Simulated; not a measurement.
# CdSeO3: a trial structure relaxed

The task: take a trial cell of CdSeO3 to zero force and stress.

Computed with an electronic-structure code (DFT PBE, scalar-relativistic, plane waves, PAW, unless a step's input says otherwise).

1 further run of the same task is left out (it didn't finish).

### 1 Starting point

The structure is tetragonal, space group P4/mmm (No. 123). The conventional cell has a = 4.040 Å, b = 4.040 Å, c = 4.540 Å, α = 90.00°, β = 90.00°, γ = 90.00°. Cd (site symmetry 4/mmm) has 6 O at 2.02 to 2.27 Å in its first shell of neighbours. Se (site symmetry 4/mmm) has 12 O at 2.86 to 3.04 Å in its first shell of neighbours. O (site symmetry 4/mmm) is surrounded by 2 Cd at 2.27 Å. O (site symmetry mmm) has 2 Cd at 2.02 Å in its first shell of neighbours.

As a file:

```
CELL_PARAMETERS angstrom
4.03969 0.00000 0.00000
0.00000 4.03969 0.00000
0.00000 0.00000 4.54004
ATOMIC_POSITIONS crystal
Cd 0.00000 0.00000 0.00000
Se 0.50000 0.50000 0.50000
O 0.00000 0.00000 0.50000
O 0.00000 0.50000 0.00000
O 0.50000 0.00000 0.00000
```

A structure generator made this guess: species swapped into a database cell of KCrF3 (P4/mmm, No. 123), with Se on the K sites, Cd on the Cr sites and O on the F sites. The dimensions are guesses.

### 2 The guess as it stands, on a coarse mesh

Contents of input.yaml:

```yaml
crystal:
  lattice:
    - [4.03969086, 0.0, 0.0]
    - [0.0, 4.03969086, 0.0]
    - [0.0, 0.0, 4.5400397]
  atoms:
    - { symbol: Cd, position: [0.0, 0.0, 0.0] }
    - { symbol: Se, position: [0.5, 0.5, 0.5] }
    - { symbol: O, position: [0.0, 0.0, 0.5] }
    - { symbol: O, position: [0.0, 0.5, 0.0] }
    - { symbol: O, position: [0.5, 0.0, 0.0] }
basis:
  ecutwfc: 420
kpoints:
  mp_grid: { grid: [4, 4, 4] }
hamiltonian:
  xc: pbe
scf:
  occupations: { method: gaussian, width: 0.1 }
  lower_state_search: "off"
output:
  forces: true
  stress: true
  eigenvalues: true
```

On the command line:

```bash
> dft run input.yaml --threads 1 --pin off --max-ram 2560MiB --backend cpu --events-out ev --progress --plain --runs-dir out
```

Standard output (excerpt; [...] marks lines left out):

```text
Warning: RAYON_NUM_THREADS=1 ignored (pool sized by the plan → 1); use --threads N
[...]
Pseudopotentials: kind: paw
Pseudopotential: Cd, paw, valence charge 20, recommended cutoff 420 eV (normal), Cd.paw
Pseudopotential: Se, paw, valence charge 16, recommended cutoff 420 eV (normal), Se.paw
Pseudopotential: O, paw, valence charge 6, recommended cutoff 420 eV (normal), O.paw
Functional definition: PBE
[...]
Crystal: 5 atoms, lattice volume = 74.089 Å³
Basis set: ecut = 420 eV, 1455 PW (Γ), exchange–correlation on 60×60×64 points (8 copies of the dense FFT grid, shifted against one another)
Bands: 33, of which v1, the nominal top of the filled ones, is band 27 counted from 1 (26 counted from 0)
Symmetry: 16 space group operations
[...]
SCF converged after 8 iterations
Free energy (F): -15415.184130 eV
[...]
E sigma→0 (E₀):  -15415.163647 eV
Entropy (-TS):   -0.040966 eV (-8.193 meV/atom)
Fermi energy:    7.050479 eV
[...]
--- Forces (eV/Å), atoms counted from 1 ---
  atom   1  Cd    -0.00000000     0.00000000     0.00000000
  atom   2  Se     0.00000000     0.00000000     0.00000000
  atom   3  O      0.00000000     0.00000000     0.00000000
  atom   4  O      0.00000000     0.00000000     0.00000000
  atom   5  O      0.00000000     0.00000000     0.00000000
[...]
--- Stress (GPa, compression-positive) ---
        0.172246       0.000000       0.000000
        0.000000       0.172246       0.000000
        0.000000       0.000000      -8.057107
  P = ⅓ Tr σ = -2.5709 GPa (-25.709 kbar)
--- Band table (eV; the first three rows and the last of 18) ---
[...]
```

Wall time 4.6 s (1 thread of AMD EPYC (Zen 3), shared host); peak memory 0.38 GiB.

The probe gives pressure -2.6 GPa, largest force 0.00 eV/Å, gap on this mesh none (metal). The relaxation goes to the converged mesh at once.

### 3 Spin check on a coarse mesh

input.yaml, as its differences from that of step 2:

```diff
@@ -8,5 +8,5 @@
     - { symbol: Se, position: [0.5, 0.5, 0.5] }
-    - { symbol: O, position: [0.0, 0.0, 0.5] }
-    - { symbol: O, position: [0.0, 0.5, 0.0] }
-    - { symbol: O, position: [0.5, 0.0, 0.0] }
+    - { symbol: O, position: [0.0, 0.0, 0.5], spin: 1.0 }
+    - { symbol: O, position: [0.0, 0.5, 0.0], spin: 1.0 }
+    - { symbol: O, position: [0.5, 0.0, 0.0], spin: 1.0 }
 basis:
@@ -24 +24,4 @@
   eigenvalues: true
+  populations: true
+magnetization:
+  spin_polarized: true
```

On the command line:

```bash
> dft run input.yaml --threads 1 --pin off --max-ram 2560MiB --backend cpu --events-out ev --progress --plain --runs-dir out
```

Standard output (excerpt; [...] marks lines left out):

```text
[...]
SCF converged after 22 iterations
Magnetization: 0.8085 μB (27.4042 up, 26.5958 down)
Absolute magnetization: 0.8720 μB (∫|ρ↑−ρ↓|, with the PAW one-centre terms)
Spin contamination: 0.0130 ħ² per cell (⟨S²⟩ above its minimum at these occupations)
[...]
        0.000000      -0.089864       0.000000
        0.000000       0.000000      -6.974055
  P = ⅓ Tr σ = -2.3846 GPa (-23.846 kbar)
--- Band table (eV; the first three rows and the last of 36) ---
[...]
--- Löwdin populations: 5 sites ---
  site symbol       q [e]    m [muB]
     0     Cd     18.2417     0.0696
     1     Se     15.4162     0.1492
     2      O      6.6596     0.0507
     3      O      6.7442     0.2713
     4      O      6.7442     0.2713
  spilling = 0.003592 (of n_electrons = 54.000000)
```

Wall time 21 s (1 thread of AMD EPYC (Zen 3), shared host); peak memory 0.42 GiB.

By site:

| atom | moment in the atom's sphere (μB) | Löwdin electrons |
| --- | --- | --- |
| Cd1 | 0.09 | 18.24 |
| Se2 | 0.12 | 15.42 |
| O3 | 0.05 | 6.66 |
| O4 | 0.24 | 6.74 |
| O5 | 0.24 | 6.74 |

The Löwdin counts miss 0.19 of the 54 electrons, which the atomic orbitals do not span, so they are no charges.

The same cell is solved with trial moments on O. The largest site moment that stays is 0.24 μB and the cell's total 0.81 μB. The workflow keeps spin only above 0.25 μB on a site, so the next run goes without spin, although a moment survived, so a magnetic state may lie a little lower.

(Continued in part 2 of 3.)
